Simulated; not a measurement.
# MnPt3: magnetic states, part 2 of 3

The task, for MnPt3: find which magnetic order is lowest.

DFT r2SCAN, scalar-relativistic, plane waves, PAW. Earlier steps stand in the parts before.

## Step 4: Relaxation, start: ferromagnetic

File input.yaml:

```yaml
crystal:
  lattice:
    - [3.897, 0.0, 0.0]
    - [0.0, 3.897, 0.0]
    - [0.0, 0.0, 3.897]
  atoms:
    - { symbol: Mn, position: [0.0, 0.0, 0.0], spin: 4.0 }
    - { symbol: Pt, position: [0.0, 0.5, 0.5] }
    - { symbol: Pt, position: [0.5, 0.0, 0.5] }
    - { symbol: Pt, position: [0.5, 0.5, 0.0] }
basis:
  ecutwfc: 500
kpoints:
  mp_grid: { grid: [12, 12, 12] }
hamiltonian:
  xc: r2scan
scf:
  occupations: { method: gaussian, width: 0.1 }
  lower_state_search: "off"
output:
  forces: true
  stress: true
  eigenvalues: true
  populations: true
magnetization:
  spin_polarized: true
relax:
  adjacent_minimum: "off"
  f_tol: 0.01
  max_steps: 60
  cell: { stress_tol: 0.05 }
```

Launch:

```
$ dft run input.yaml --threads 1 --pin off --max-ram 2560MiB --backend cpu --events-out ev --progress --plain --runs-dir out
```

The log of the run:

```text
Warning: RAYON_NUM_THREADS=1 ignored (pool sized by the plan → 1); use --threads N
Engine: dft, x86_64-unknown-linux-gnu
Pseudopotentials: kind: paw
Pseudopotential: Mn, paw, valence charge 15, recommended cutoff 500 eV (meta_gga), Mn.paw
Pseudopotential: Pt, paw, valence charge 18, recommended cutoff 500 eV (meta_gga), Pt.paw
Functional definition: r2SCAN
  parameter k0 = 0.174
  parameter k1 = 0.065
  parameter a1 = 4.9479
  exchange = r2scan_x(k0 = k0, k1 = k1, a1 = a1)
  correlation = r2scan_c
Crystal: 4 atoms, lattice volume = 59.182 Å³
Basis set: ecut = 500 eV, 1503 PW (Γ), exchange–correlation on 120×120×120 points (64 copies of the dense FFT grid, shifted against one another)
Bands: 44, of which v1, the nominal top of the filled ones, is band 35 counted from 1 (34 counted from 0)
Symmetry: 48 space group operations
Space group: Pm-3m (ITA 221), of the structure as read, at distance tolerance 3.9e-5 Å
Magnetic group: BNS 221.92 (UNI 1594), of the structure as read, at distance tolerance 3.9e-5 Å
k-points: 84 of 1728
Non-local potential: Mn, projectors of the file, l = 0: 3, l = 1: 2, l = 2: 3, l = 3: 1
Non-local potential: Pt, projectors of the file, l = 0: 3, l = 1: 2, l = 2: 2, l = 3: 1
PAW form: soft (Blöchl's): semilocal exchange-correlation on the pseudo side does not see the compensation charge
PAW frozen core: Mn, regenerated for the run's functional (the file was generated under x = pbe(κ = 0.804, μ = 0.2195149727645171), c = pbe(β = 0.06672455060314922))
PAW frozen core: Pt, regenerated for the run's functional (the file was generated under x = pbe(κ = 0.804, μ = 0.2195149727645171), c = pbe(β = 0.06672455060314922))
PAW one-centre angular grid: Mn, 590 points (default); XC on 160 Gauss nodes
PAW one-centre angular grid: Pt, 590 points (default); XC on 160 Gauss nodes
Initial density: superposition of atomic densities (chi_scale 0.1, normalization cell, long waves kept (reshape's long-wave potential 0.00 eV rms))
Starting moments: Σ|m| = 4 μB on 1 of 4 sites
Initial wavefunctions: pseudopotential atomic-orbital guess
Functional: x = r2scan, c = r2scan; τ floored in thin density (d = 2e-4 eV/Å³)
SCF iter   1: F=-41392.395093 eV  HF=-41526.028876 eV  |F-HF|=1.34e2  |Δ(HF+E_count)|=         —  Δρ=3.09e-1 (↑1.14e-1 ↓3.09e-1)  dr2=1.45e2  dr2_τ=9.17e-1  dr2_m=6.29e0  M=2.024 μB ∫|m|=2.125 μB  β_m=0.30  ethr=3.10e-3  ⟨swp⟩=5.8  Hψ=24774  notcnv=0  defer=42
preconditioner: auto → Kerker (q_TF=auto, 2.799 Å⁻¹)  [metal: Δε(μ)=0.010 eV  Ē_g=8.855 eV  σ=0.100 eV  W_gap=0.06  n_scr=26 (ndim 8)  ℏωp=29.4 eV  f_vac=0.000  D(μ)=4.18/eV (n_scr^D=32)]
spin=Collinear: Kerker preconditioning applied to the charge; magnetization (m = ρ↑ − ρ↓) channel mixes plain (no charge-response kernel on spin).
SCF iter   2: F=-41500.739850 eV  HF=-41517.819966 eV  |F-HF|=1.71e1  |Δ(HF+E_count)|=    8.21e0  Δρ=1.31e-1 (↑1.31e-1 ↓6.74e-2)  dr2=1.87e1  dr2_τ=7.73e-1  dr2_m=6.17e-1  M=3.352 μB ∫|m|=3.594 μB  β_m=0.30  ethr=3.10e-3  ⟨swp⟩=4.0  Hψ=18065  notcnv=0  defer=481  κ⁻¹=1.0e0(r=1)
SCF iter   3: F=-41515.737333 eV  HF=-41516.336743 eV  |F-HF|=5.99e-1  |Δ(HF+E_count)|=    1.48e0  Δρ=4.06e-2 (↑1.98e-2 ↓4.06e-2)  dr2=1.28e0  dr2_τ=7.44e-2  dr2_m=1.52e-1  M=4.186 μB ∫|m|=4.387 μB  β_m=0.30  ethr=3.10e-3  ⟨swp⟩=3.0  Hψ=15485  notcnv=0  defer=507  κ⁻¹=1.4e-3(r=2)
SCF iter   4: F=-41515.988838 eV  HF=-41516.341934 eV  |F-HF|=3.53e-1  |Δ(HF+E_count)|=   5.19e-3  Δρ=3.36e-2 (↑3.36e-2 ↓1.55e-2)  dr2=4.41e-1  dr2_τ=9.58e-3  dr2_m=2.80e-1  M=4.270 μB ∫|m|=4.518 μB  β_m=0.30  ethr=1.86e-3  ⟨swp⟩=2.6  Hψ=14978  notcnv=0  defer=503  κ⁻¹=1.1e-4(r=3)
SCF iter   5: F=-41516.398232 eV  HF=-41516.348147 eV  |F-HF|=5.01e-2  |Δ(HF+E_count)|=   6.21e-3  Δρ=1.77e-2 (↑1.57e-2 ↓1.77e-2)  dr2=3.25e-2  dr2_τ=4.70e-3  dr2_m=1.40e-1  M=4.281 μB ∫|m|=4.558 μB  β_m=1.20  ethr=6.39e-4  ⟨swp⟩=2.3  Hψ=9803  notcnv=0  defer=510
Mixer restart at iter 5: flushing history
spin-set hold released at iteration 5 (the charge has settled, or the pull on large starting moments outlasts its swing): the magnetisation degrees of freedom join the quasi-Newton model from the next iteration; the mixer history was flushed
SCF iter   6: F=-41516.412173 eV  HF=-41516.349108 eV  |F-HF|=6.31e-2  |Δ(HF+E_count)|=   9.61e-4  Δρ=5.04e-3 (↑5.04e-3 ↓4.18e-3)  dr2=2.32e-2  dr2_τ=7.00e-4  dr2_m=3.52e-3  M=4.369 μB ∫|m|=4.725 μB  β_m=1.20  ethr=4.70e-5  ⟨swp⟩=2.1  Hψ=14055  notcnv=0  defer=500  κ⁻¹=1.0e0(r=1)
SCF iter   7: F=-41516.417605 eV  HF=-41516.389666 eV  |F-HF|=2.79e-2  |Δ(HF+E_count)|=   4.06e-2  Δρ=3.68e-3 (↑2.83e-3 ↓3.68e-3)  dr2=1.47e-2  dr2_τ=3.45e-4  dr2_m=1.07e-3  M=4.429 μB ∫|m|=4.799 μB  β_m=1.20  ethr=3.37e-5  ⟨swp⟩=2.1  Hψ=8283  notcnv=0  defer=499  κ⁻¹=1.1e-2(r=2)
SCF iter   8: F=-41516.423164 eV  HF=-41516.419598 eV  |F-HF|=3.57e-3  |Δ(HF+E_count)|=   2.99e-2  Δρ=1.28e-3 (↑1.28e-3 ↓9.37e-4)  dr2=2.51e-3  dr2_τ=5.33e-5  dr2_m=2.27e-4  M=4.573 μB ∫|m|=4.974 μB  β_m=1.20  ethr=2.12e-5  ⟨swp⟩=2.0  Hψ=13515  notcnv=0  defer=499  κ⁻¹=2.2e-3(r=3)
SCF iter   9: F=-41516.423851 eV  HF=-41516.422766 eV  |F-HF|=1.09e-3  |Δ(HF+E_count)|=   3.17e-3  Δρ=8.66e-4 (↑8.66e-4 ↓6.14e-4)  dr2=1.34e-3  dr2_τ=2.50e-5  dr2_m=8.21e-5  M=4.567 μB ∫|m|=4.965 μB  β_m=1.20  ethr=3.63e-6  ⟨swp⟩=1.0  Hψ=8021  notcnv=0  defer=499  κ⁻¹=1.4e-3(r=4)
SCF iter  10: F=-41516.424385 eV  HF=-41516.423845 eV  |F-HF|=5.41e-4  |Δ(HF+E_count)|=   1.08e-3  Δρ=3.44e-4 (↑3.44e-4 ↓3.38e-4)  dr2=1.64e-4  dr2_τ=2.77e-6  dr2_m=2.47e-6  M=4.558 μB ∫|m|=4.954 μB  β_m=1.20  ethr=1.95e-6  ⟨swp⟩=2.0  Hψ=13398  notcnv=0  defer=499  κ⁻¹=1.2e-4(r=5)
SCF iter  11: F=-41516.424414 eV  HF=-41516.424072 eV  |F-HF|=3.43e-4  |Δ(HF+E_count)|=   2.27e-4  Δρ=2.53e-4 (↑2.53e-4 ↓2.25e-4)  dr2=7.92e-5  dr2_τ=2.09e-6  dr2_m=4.02e-6  M=4.550 μB ∫|m|=4.944 μB  β_m=1.20  ethr=2.37e-7  ⟨swp⟩=2.3  Hψ=13411  notcnv=0  defer=499  κ⁻¹=5.1e-5(r=6)
SCF iter  12: F=-41516.424441 eV  HF=-41516.424317 eV  |F-HF|=1.24e-4  |Δ(HF+E_count)|=   2.45e-4  Δρ=1.71e-4 (↑1.71e-4 ↓1.26e-4)  dr2=2.83e-5  dr2_τ=9.73e-7  dr2_m=3.49e-6  M=4.549 μB ∫|m|=4.943 μB  β_m=1.20  ethr=1.15e-7  ⟨swp⟩=2.1  Hψ=11107  notcnv=0  defer=499  κ⁻¹=4.2e-5(r=7)
SCF iter  13: F=-41516.424455 eV  HF=-41516.424441 eV  |F-HF|=1.43e-5  |Δ(HF+E_count)|=   1.24e-4  Δρ=7.81e-5 (↑7.81e-5 ↓7.48e-5)  dr2=7.81e-6  dr2_τ=1.28e-7  dr2_m=3.25e-7  M=4.553 μB ∫|m|=4.947 μB  β_m=1.20  ethr=4.10e-8  ⟨swp⟩=2.0  Hψ=12688  notcnv=0  defer=499  κ⁻¹=2.7e-6(r=8)
SCF iter  14: F=-41516.424457 eV  HF=-41516.424449 eV  |F-HF|=8.13e-6  |Δ(HF+E_count)|=   8.06e-6  Δρ=4.95e-5 (↑4.82e-5 ↓4.95e-5)  dr2=2.82e-6  dr2_τ=7.02e-8  dr2_m=1.95e-7  M=4.553 μB ∫|m|=4.947 μB  β_m=1.20  ethr=1.13e-8  ⟨swp⟩=2.5  Hψ=11290  notcnv=0  defer=499  κ⁻¹=2.8e-5(r=8)
SCF iter  15: F=-41516.424458 eV  HF=-41516.424457 eV  |F-HF|=5.85e-7  |Δ(HF+E_count)|=   8.59e-6  Δρ=1.74e-5 (↑1.74e-5 ↓1.49e-5)  dr2=2.30e-7  dr2_τ=7.88e-9  dr2_m=3.86e-9  M=4.552 μB ∫|m|=4.945 μB  β_m=1.20  ethr=4.08e-9  ⟨swp⟩=2.0  Hψ=12673  notcnv=0  defer=499  κ⁻¹=6.5e-6(r=8)
SCF iter  16: F=-41516.424458 eV  HF=-41516.424458 eV  |F-HF|=2.07e-7  |Δ(HF+E_count)|=   4.37e-7  Δρ=1.11e-5 (↑9.63e-6 ↓1.11e-5)  dr2=1.03e-7  dr2_τ=3.76e-9  dr2_m=1.28e-9  M=4.552 μB ∫|m|=4.945 μB  β_m=1.20  ethr=1.45e-10  ⟨swp⟩=9.9  Hψ=33465  notcnv=0  κ⁻¹=1.5e-5(r=8)
SCF iter  17: F=-41516.424458 eV  HF=-41516.424458 eV  |F-HF|=5.78e-8  |Δ(HF+E_count)|=   2.07e-7  Δρ=4.73e-6 (↑4.73e-6 ↓4.18e-6)  dr2=2.28e-8  dr2_τ=2.97e-10  dr2_m=1.85e-9  M=4.552 μB ∫|m|=4.945 μB  ethr=1.45e-10  ⟨swp⟩=5.0  Hψ=28331  notcnv=0
SCF 1 converged in 17 iterations: F = -41516.424458 eV  dr2 = 2.28e-8
relax step   1: F+E_penalty+E_count = -41516.42445810 eV  Δ(F+E_penalty+E_count) = +0.000e0 eV  max|allowed force component| = 3.329e-28 eV/Å  Δτ_max = 0.0000 Å  P = +2.125 GPa  Ω = 59.182 Å³  (17 SCF iters, dr2 threshold 1.00e-7 eV, accepted)
[... 19 lines left out ...]
relax step   2: F+E_penalty+E_count = -41516.42188350 eV  Δ(F+E_penalty+E_count) = +2.575e-3 eV  max|allowed force component| = 7.626e-30 eV/Å  Δτ_max = 0.0000 Å  P = -2.510 GPa  Ω = 60.416 Å³  energy of the carried Pulay correction = -7.172e-4 eV  (10 SCF iters, dr2 threshold 4.00e-7 eV, rejected (line search))
[... 21 lines left out ...]
relax step   3: F+E_penalty+E_count = -41516.42771853 eV  Δ(F+E_penalty+E_count) = -3.260e-3 eV  max|allowed force component| = 1.699e-28 eV/Å  Δτ_max = 0.0000 Å  P = -0.049 GPa  Ω = 59.742 Å³  energy of the carried Pulay correction = -3.270e-4 eV  (16 SCF iters, accepted)
[... 14 lines left out ...]
relax step   4: F+E_penalty+E_count = -41516.42805215 eV  Δ(F+E_penalty+E_count) = -3.336e-4 eV  max|allowed force component| = 7.941e-29 eV/Å  Δτ_max = 0.0000 Å  P = -0.044 GPa  Ω = 59.742 Å³  stress off target by 4.39e-2 GPa  SCF on the basis re-selected at this cell (its energy is not comparable with the rows above)  (9 SCF iters)
basis re-selected at this cell: Δ(F+E_penalty+E_count) = -3.336e-4 eV, ΔP = +0.005 GPa vs the last step (what re-selecting the basis moved, of the pressure what is left beyond the Pulay correction that the steps carried, after the strain that the cell walked since its last selection, with what the two solves' SCF thresholds leave and, on support functions, any second-order correction that the steps lacked; it is no measure of the basis error at this ecutwfc). This SCF's stress stands 4.39e-2 GPa from its target on what of the cell is left free (relax.cell.stress_tol is 5.00e-2 GPa) and its largest allowed force component is 7.94e-29 eV/Å (relax.f_tol is 1.00e-2 eV/Å): within both
SCF converged after 9 iterations
Stability not checked: this state was not tested for a lower state beside it, because the mixer in use, unlike msr1, does not test its closes by its own steps (another_mixer; see scf.mixing.algorithm and scf.lower_state_search)
Magnetization: 4.5744 μB (36.7872 up, 32.2128 down)
Absolute magnetization: 4.9712 μB (∫|ρ↑−ρ↓|, with the PAW one-centre terms)
Spin contamination: 0.2765 ħ² per cell (⟨S²⟩ above its minimum at these occupations)
Per-site moments (μB) at R_I (Å): [(4.057449946215391, 1.1402525456739796), (0.1952828146829839, 1.1402525456739796), (0.19528281468298342, 1.1402525456739796), (0.1952828146829843, 1.1402525456739796)]
Free energy (F): -41516.428052 eV
Harris-Foulkes:  -41516.428052 eV  (|F-HF|=5.82e-11)
Internal energy: -41516.412790 eV  (E = F + TS)
E sigma→0 (E₀):  -41516.420421 eV
Entropy (-TS):   -0.015262 eV (-3.815 meV/atom)
Fermi energy:    21.062263 eV
--- Per-component energies (eV) ---
  E_band       = -715.145201
  E_kinetic    = 2215.465714
  E_local      = -6312.826515  (includes V_loc(G=0)·N_el)
  E_nonlocal   = 855.084012
  E_hartree    = 2420.740467
  E_xc         = -860.344592
  E_vxc        = -1174.994960  (∫ρ·V_xc dr)
  E_paw        = -29754.873327  (= ΣΔE_a)
  E_vpaw       = -1215.540062  (= ΣTr[D̂ρ^β])
  E_aug_tail   = 0.000438  (compensation charges beyond the density's cutoff)
  E_vtau       = 76.185155  (kinetic-family band-sum trace: ∫τ·v_τ [+ j·A + Jᵃ·Aᵃ] dr)
  E_ewald      = -10078.681461
  E_core_change = -0.977526  (= ΣΔE_core)
  E_smearing   = -0.015262  (= −TS)
  E_closure    = -0.000000  (closes the sum)
  Σ components = -41516.428052   (vs F -41516.428052, Δ=0.00e0)
--- Forces (eV/Å), atoms counted from 1 ---
  atom   1  Mn    -0.00000000    -0.00000000    -0.00000000
  atom   2  Pt     0.00000000     0.00000000     0.00000000
  atom   3  Pt    -0.00000000    -0.00000000    -0.00000000
  atom   4  Pt     0.00000000    -0.00000000    -0.00000000
  max |Σ_I F_I| component: 3.58e-29 eV/Å
--- Stress (GPa, compression-positive) ---
       -0.043945      -0.000000       0.000000
       -0.000000      -0.043945      -0.000000
        0.000000      -0.000000      -0.043945
  P = ⅓ Tr σ = -0.0439 GPa (-0.439 kbar)
--- Band table (eV; the first three rows and the last of 168) ---
  k-point 0 ↑: bands = ["-79.4785", "-79.4388", "-79.4388", "-63.7076", "-33.3000", "-33.3000", "-33.3000", "-33.0444", "-33.0444", "-33.0444", "-32.9439", "-32.9439", "-32.9439", "-31.1767", "-31.1767", "-31.1767", "11.1151", "13.9449", "14.4497", "14.4497", "14.6687", "14.6687", "14.6687", "17.4239", "17.4239", "17.4239", "19.0431", "19.0431", "20.4047", "20.4047", "20.4601", "20.4601", "20.4601", "21.0747", "21.5893", "21.5893", "21.5893", "23.0017", "23.0017", "23.0017", "29.7504", "29.7504", "31.5527", "32.6408"]
[... 3 lines left out ...]
--- Relaxed structure (3 steps of the walk, 2 accepted, 1 SCFs on fresh bases) ---
  F+E_penalty+E_count = -41516.42805215 eV   max|allowed force component| = 7.941e-29 eV/Å   (the final SCF, on the basis selected at the relaxed cell)
  cell:  # Å, volume = 59.7415 Å³
    - [3.9092378536305197, -4.172848212839011e-34, -6.419766481290786e-35]
    - [-2.5679065925163143e-34, 3.9092378536305197, -3.209883240645393e-35]
    - [1.2839532962581572e-34, -3.209883240645393e-35, 3.9092378536305197]
  atoms:
    - { symbol: Mn, position: [2.607919702618879e-46, 1.2079771692561415e-46, 1.498266256441726e-47] }
    - { symbol: Pt, position: [-3.13702394023521e-47, 0.5000000000000001, 0.5000000000000001] }
    - { symbol: Pt, position: [0.5000000000000001, -7.773001149007876e-47, 0.5000000000000001] }
    - { symbol: Pt, position: [0.5000000000000001, 0.5000000000000001, -4.495055689433055e-47] }
--- Löwdin populations: 4 sites ---
  site symbol       q [e]    m [muB]
     0     Mn     14.3370     4.1406
     1     Pt     18.0071     0.1824
     2     Pt     18.0071     0.1824
     3     Pt     18.0071     0.1824
  spilling = 0.009299 (of n_electrons = 69.000000)
```

It took 2.4 min on 1 thread of Intel Xeon 6975P-C (Granite Rapids), shared host; peak memory 0.79 GiB.

Step by step:

| step | E - E(step 1) (eV/cell) | largest force component (eV/Å) | pressure (GPa) | volume (Å³) |
| --- | --- | --- | --- | --- |
| 1 | 0.0000 | 0.0000 | 2.12 | 59.18 |
| 2 | 0.0026 | 0.0000 | -2.51 | 60.42 |
| 3 | -0.0033 | 0.0000 | -0.05 | 59.74 |
| 4 | -0.0036 | 0.0000 | -0.04 | 59.74 |

Step 1 is the start. Step 4 repeats the geometry before it on a plane-wave basis chosen anew for that cell, so its energy need not be comparable with the rows above. Step 2 was tried and not accepted.

|  | before | after | change |
| --- | --- | --- | --- |
| a (Å) | 3.897 | 3.909 | +0.3 % |
| b (Å) | 3.897 | 3.909 | +0.3 % |
| c (Å) | 3.897 | 3.909 | +0.3 % |
| volume (Å³/atom) | 14.80 | 14.94 | +0.9 % |
| shortest distance (Å) | 2.756 | 2.764 | +0.3 % |
| space group (0.01 Å) | Pm-3m | Pm-3m | same |

The run keeps the 48 symmetry operations of the start, so it could not have lowered the symmetry.

This run gives -10379.1051 eV/atom at zero smearing, volume 14.94 Å³/atom and no gap on the mesh. Site moments in spheres: Mn +4.06, Pt +0.20 (×3) μB; cell moment 4.57 μB.

(Continued in part 3 of 3.)
